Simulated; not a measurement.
# LuPb2: response to strain

Aim: deform LuPb2 (zz strain of -2 %) and compute stress, forces and field gradients with LAPW, PAW and all-electron datasets made for the crystal.

Program: an electronic-structure code. Level of theory: DFT PBEsol, scalar-relativistic. These are calculated values, not measurements.

## Step 1: The system as given

The structure is tetragonal, space group I4/mmm (No. 139). Conventional cell: a = 3.706 Å, b = 3.706 Å, c = 13.120 Å, α = 90.00°, β = 90.00°, γ = 90.00°. Around Lu (site symmetry 4/mmm) lie 8 Pb at 3.42 Å and 4 Lu at 3.71 Å. Pb (site symmetry 4mm) has 8 Pb at 3.41 to 3.71 Å and 4 Lu at 3.42 Å in its first shell of neighbours.

As a file:

```xyz
3
Lattice="-1.8531 1.8531 6.5600 1.8531 -1.8531 6.5600 1.8531 1.8531 -6.5600" Properties=species:S:1:pos:R:3 pbc="T T T"
Lu    0.0000    0.0000    0.0000
Pb    0.0000    0.0000    4.3690
Pb    0.0000    0.0000    8.7510
```

Atoms are numbered in the order of the input: Lu1, Pb2, Pb3.

## Step 2: After the deformation

Space group I4/mmm before, I4/mmm after.

## Step 3: All-electron LAPW

input.yaml reads:

```yaml
crystal:
  lattice:
    - [-1.85305, 1.85305, 6.4288]
    - [1.85305, -1.85305, 6.4288]
    - [1.85305, 1.85305, -6.4288]
  atoms:
    - { symbol: Lu, position: [0.0, 0.0, 0.0] }
    - { symbol: Pb, position: [0.333, 0.333, 0.0] }
    - { symbol: Pb, position: [0.667, 0.667, 0.0] }
kpoints:
  mp_grid: { grid: [12, 12, 12] }
  band_path:
    path:
      - [0.0, 0.0, 0.0]
      - [0.0, 0.0, 0.5]
      - [0.25, 0.25, 0.25]
      - [0.0, 0.5, 0.0]
      - [0.0, 0.0, 0.0]
      - [0.5, 0.5, -0.5]
      - [0.2707708588, 0.7292291412, -0.2707708588]
      - [-0.2707708588, 0.2707708588, 0.2707708588]
      - [0.0, 0.0, 0.0]
    npoints: 5
scf:
  occupations: { method: fermi_dirac, width: 0.05 }
hamiltonian:
  xc: pbesol
  pseudopotentials: { kind: all_electron, lapw: { basis_error: 0.001 } }
output:
  forces: true
  stress: true
  eigenvalues: true
```

Started as:

```console
$ dft run input.yaml --threads 1 --pin off --max-ram 4096MiB --backend cpu --events-out ev --progress --plain --runs-dir out
```

Output (excerpt; [...] marks lines left out):

```text
LAPW: plane waves up to 6.742 Å⁻¹, error target 1.0e-3 eV per atom; small_component_spin mean_spin; Lu in spheres of 1.715 Å, 35 of its electrons in bands, Dirac shells []; Pb in spheres of 1.673 Å, 36 of its electrons in bands, Dirac shells []
[...]
Pseudopotentials: kind: all_electron
Pseudopotential: Lu, LAPW, valence charge 35, Koelling and Harmon's equation, gaussian nucleus
Pseudopotential: Pb, LAPW, valence charge 36, Koelling and Harmon's equation, gaussian nucleus
Functional definition: PBEsol
[...]
Crystal: 3 atoms, lattice volume = 88.301 Å³
Basis set: ecut = 173.17334267480734 eV, 457 PW (Γ), FFT grids on a1+a3, a2+a3, a3, exchange–correlation at level 2
Bands: 65, of which v1, the nominal top of the filled ones, is band 54 counted from 1 (53 counted from 0)
Symmetry: 16 space group operations
Space group: I4/mmm (ITA 139), of the structure as read, at distance tolerance 4.5e-5 Å
k-points: 163 of 1728
[...]
SCF iter   1: F=—  HF=-1531952.938921 eV  |F-HF|=—  |Δ(HF+E_count)|=         —  Δρ=1.05e-2  dr2=1.63e-1  ethr=1.52e-4  ⟨swp⟩=2.9  Hψ=65305  notcnv=0
[...]
the basis was enlarged: its passes take 96.3 KiB over the memory plan, 1 of 1 planned eigensolver slots
[...]
SCF iter  11: F=-1531952.791693 eV  HF=-1531952.791694 eV  |F-HF|=5.36e-8  |Δ(HF+E_count)|=   1.38e-7  Δρ=4.40e-6  dr2=5.77e-8  ethr=6.16e-10  ⟨swp⟩=2.0  Hψ=31622  notcnv=0
[...]
NSCF: frozen V_eff on 41 k-points
SCF converged after 11 iterations
Free energy (F): -1531952.791693 eV
[...]
E sigma→0 (E₀):  -1531952.780810 eV
Entropy (-TS):   -0.021767 eV (-7.256 meV/atom)
Fermi energy:    15.668417 eV
[...]
--- Forces (eV/Å), atoms counted from 1 ---
  atom   1  Lu    -0.00000000     0.00000000     0.00000000
  atom   2  Pb    -0.00000000    -0.00000000     0.35626394
  atom   3  Pb     0.00000000     0.00000000    -0.35626394
[...]
--- Stress (GPa, compression-positive) ---
       -2.683257       0.000000       0.000000
        0.000000      -2.683257      -0.000000
        0.000000      -0.000000      -3.699724
  P = ⅓ Tr σ = -3.0221 GPa (-30.221 kbar)
--- Band table (eV; the first three rows and the last of 163) ---
[...]
```

Wall time 1.9 min (1 thread of Intel Xeon Platinum 8488C (Sapphire Rapids), shared host); peak memory 1.2 GiB.

Read from it: pressure -3.02 GPa; no gap; largest force 0.356 eV/Å.

## Step 4: PAW on the default files

input.yaml reads:

```yaml
crystal:
  lattice:
    - [-1.85305, 1.85305, 6.4288]
    - [1.85305, -1.85305, 6.4288]
    - [1.85305, 1.85305, -6.4288]
  atoms:
    - { symbol: Lu, position: [0.0, 0.0, 0.0] }
    - { symbol: Pb, position: [0.333, 0.333, 0.0] }
    - { symbol: Pb, position: [0.667, 0.667, 0.0] }
kpoints:
  mp_grid: { grid: [12, 12, 12] }
scf:
  occupations: { method: fermi_dirac, width: 0.05 }
hamiltonian:
  xc: pbesol
  pseudopotentials: { kind: paw }
output:
  forces: true
  stress: true
  eigenvalues: true
  efg: { contact_densities: true }
```

Started as:

```console
$ dft run input.yaml --threads 1 --pin off --max-ram 4096MiB --backend cpu --events-out ev --progress --plain --runs-dir out
```

Output (excerpt; [...] marks lines left out):

```text
[...]
Lu, Pb: output.efg is read without spin–orbit coupling, which moves field gradients at and beside such atoms by some per cent and up to a factor of two; PAW files take it under magnetization.noncollinear and magnetization.spin_orbit
[...]
Pseudopotentials: kind: paw
Pseudopotential: Lu, paw, valence charge 25, recommended cutoff 420 eV (normal)
Pseudopotential: Pb, paw, valence charge 14, recommended cutoff 420 eV (normal)
[... 1 set-up line as earlier in the session ...]
[...]
Crystal: 3 atoms, lattice volume = 88.301 Å³
Basis set: ecut = 420 eV, 1729 PW (Γ), FFT grids on a1+a3, a2+a3, a3, exchange–correlation on 50×50×96 points (8 copies of the dense FFT grid, shifted against one another)
Bands: 32, of which v1, the nominal top of the filled ones, is band 27 counted from 1 (26 counted from 0)
[... 1 set-up line as earlier in the session ...]
[...]
  atom   1  Lu     0.00000000     0.00000000     0.00000000
  atom   2  Pb     0.00000000     0.00000000     0.35626044
  atom   3  Pb     0.00000000     0.00000000    -0.35626044
[...]
--- Stress (GPa, compression-positive) ---
       -2.692865       0.000000       0.000000
        0.000000      -2.692865       0.000000
       -0.000000      -0.000000      -3.705752
  P = ⅓ Tr σ = -3.0305 GPa (-30.305 kbar)
--- PAW observables at the nuclei: V_zz in 10²¹ V/m², potentials from the cell's mean, atoms counted from 1 ---
  atom   1  Lu V_zz =    +9.935792   η = 0.0000   by run symmetry: allowed
            electrostatic potential = -13869.207799 V   contact ρ = 6956077.287483 e/Å³
  atom   2  Pb V_zz =    -8.452958   η = 0.0000   by run symmetry: allowed
            electrostatic potential = -17482.351889 V   contact ρ = 16511584.855491 e/Å³
  atom   3  Pb V_zz =    -8.452958   η = 0.0000   by run symmetry: allowed
            electrostatic potential = -17482.351889 V   contact ρ = 16511584.855491 e/Å³
--- Band table (eV; the first three rows and the last of 163) ---
[...]
```

It took 21 s on 1 thread of Intel Xeon Platinum 8488C (Sapphire Rapids), shared host; peak memory 0.72 GiB.

Result: pressure -3.03 GPa; no gap; largest force 0.356 eV/Å; Vzz Lu1 9.94 (η = 0.00), Pb2 -8.45 (η = 0.00) (10²¹ V/m²).

## Step 5: All-electron PAW on datasets made for the crystal

Changes to input.yaml since step 4:

```diff
@@ -15,3 +15,3 @@
   xc: pbesol
-  pseudopotentials: { kind: paw }
+  pseudopotentials: { kind: all_electron, datasets: crystal }
 output:
```

Started as:

```console
$ dft run input.yaml --threads 1 --pin off --max-ram 4096MiB --backend cpu --events-out ev --progress --plain --runs-dir out
```

Output (excerpt; [...] marks lines left out):

```text
[...]
Lu, Pb: output.efg is read without spin–orbit coupling, which moves field gradients at and beside such atoms by some per cent and up to a factor of two; PAW files take it under magnetization.noncollinear and magnetization.spin_orbit
[...]
[... 1 set-up line as earlier in the session ...]
Pseudopotential: Lu, paw, valence charge 25, recommended cutoff 340 eV (normal), Koelling and Harmon's equation, gaussian nucleus
Pseudopotential: Pb, paw, valence charge 14, recommended cutoff 340 eV (normal), Koelling and Harmon's equation, gaussian nucleus
[... 1 set-up line as earlier in the session ...]
[...]
Crystal: 3 atoms, lattice volume = 88.301 Å³
Basis set: ecut = 340 eV, 1247 PW (Γ), FFT grids on a1+a3, a2+a3, a3, exchange–correlation on 48×48×90 points (8 copies of the dense FFT grid, shifted against one another)
[...]
  atom   1  Lu     0.00000000     0.00000000     0.00000000
  atom   2  Pb     0.00000000     0.00000000     0.35643760
  atom   3  Pb     0.00000000     0.00000000    -0.35643760
[...]
--- Stress (GPa, compression-positive) ---
       -2.685618       0.000000       0.000000
        0.000000      -2.685618       0.000000
        0.000000       0.000000      -3.701527
  P = ⅓ Tr σ = -3.0243 GPa (-30.243 kbar)
--- PAW observables at the nuclei: V_zz in 10²¹ V/m², potentials from the cell's mean, atoms counted from 1 ---
  atom   1  Lu V_zz =   +10.391784   η = 0.0000   by run symmetry: allowed
            electrostatic potential = -13866.517763 V   contact ρ = 6952956.436804 e/Å³
  atom   2  Pb V_zz =    -8.528929   η = 0.0000   by run symmetry: allowed
            electrostatic potential = -17479.244634 V   contact ρ = 16500111.282645 e/Å³
  atom   3  Pb V_zz =    -8.528929   η = 0.0000   by run symmetry: allowed
            electrostatic potential = -17479.244634 V   contact ρ = 16500111.282645 e/Å³
--- Band table (eV; the first three rows and the last of 163) ---
[...]
```

Run time: 61 s. Hardware: 1 thread of Intel Xeon Platinum 8488C (Sapphire Rapids), shared host; peak memory 1.5 GiB.

In short: pressure -3.02 GPa; no gap; largest force 0.356 eV/Å; Vzz Lu1 10.39 (η = 0.00), Pb2 -8.53 (η = 0.00) (10²¹ V/m²).

## Step 6: Side by side

Stress (GPa, compression positive):

| method | xx | yy | zz | yz | xz | xy |
| --- | --- | --- | --- | --- | --- | --- |
| LAPW | -2.68 | -2.68 | -3.70 | 0.00 | 0.00 | 0.00 |
| PAW | -2.69 | -2.69 | -3.71 | 0.00 | 0.00 | 0.00 |
| crystal datasets | -2.69 | -2.69 | -3.70 | 0.00 | 0.00 | 0.00 |

Forces (eV/Å):

| atom | LAPW x | LAPW y | LAPW z | PAW x | PAW y | PAW z | crystal datasets x | crystal datasets y | crystal datasets z |
| --- | --- | --- | --- | --- | --- | --- | --- | --- | --- |
| Lu1 | 0.000 | 0.000 | 0.000 | 0.000 | 0.000 | 0.000 | 0.000 | 0.000 | 0.000 |
| Pb2 | 0.000 | 0.000 | 0.356 | 0.000 | 0.000 | 0.356 | 0.000 | 0.000 | 0.356 |
| Pb3 | 0.000 | 0.000 | -0.356 | 0.000 | 0.000 | -0.356 | 0.000 | 0.000 | -0.356 |

| method | pressure (GPa) | largest force (eV/Å) | Vzz Lu1 (10²¹ V/m²) | Vzz Pb2 (10²¹ V/m²) | SCF cycles, by the record's count |
| --- | --- | --- | --- | --- | --- |
| LAPW | -3.02 | 0.356 | – | – | 11 |
| PAW | -3.03 | 0.356 | 9.94 | -8.45 | 8 |
| crystal datasets | -3.02 | 0.356 | 10.39 | -8.53 | 10 |

## Step 7: Summary of results

| quantity | value |
| --- | --- |
| pressure | LAPW -3.02, PAW -3.03, crystal datasets -3.02 GPa |
| largest shear or deviatoric stress (LAPW) | 0.68 GPa |

What this shows: The largest part of the stress beyond the pressure is 0.68 GPa in size, in the zz component; the atoms are carried along and not relaxed. No run of the undeformed cell stands beside it, so pressure and stress hold what the given cell had before the change, as far as its symmetry allows. PAW: stress within 0.01 GPa of LAPW, forces within 1 meV/Å. Crystal datasets: stress within 0.01 GPa of LAPW, forces within 1 meV/Å. Spin-orbit coupling is left out, though the cell holds Pb; in elements this heavy it can shift bands and gaps by tenths of an eV.
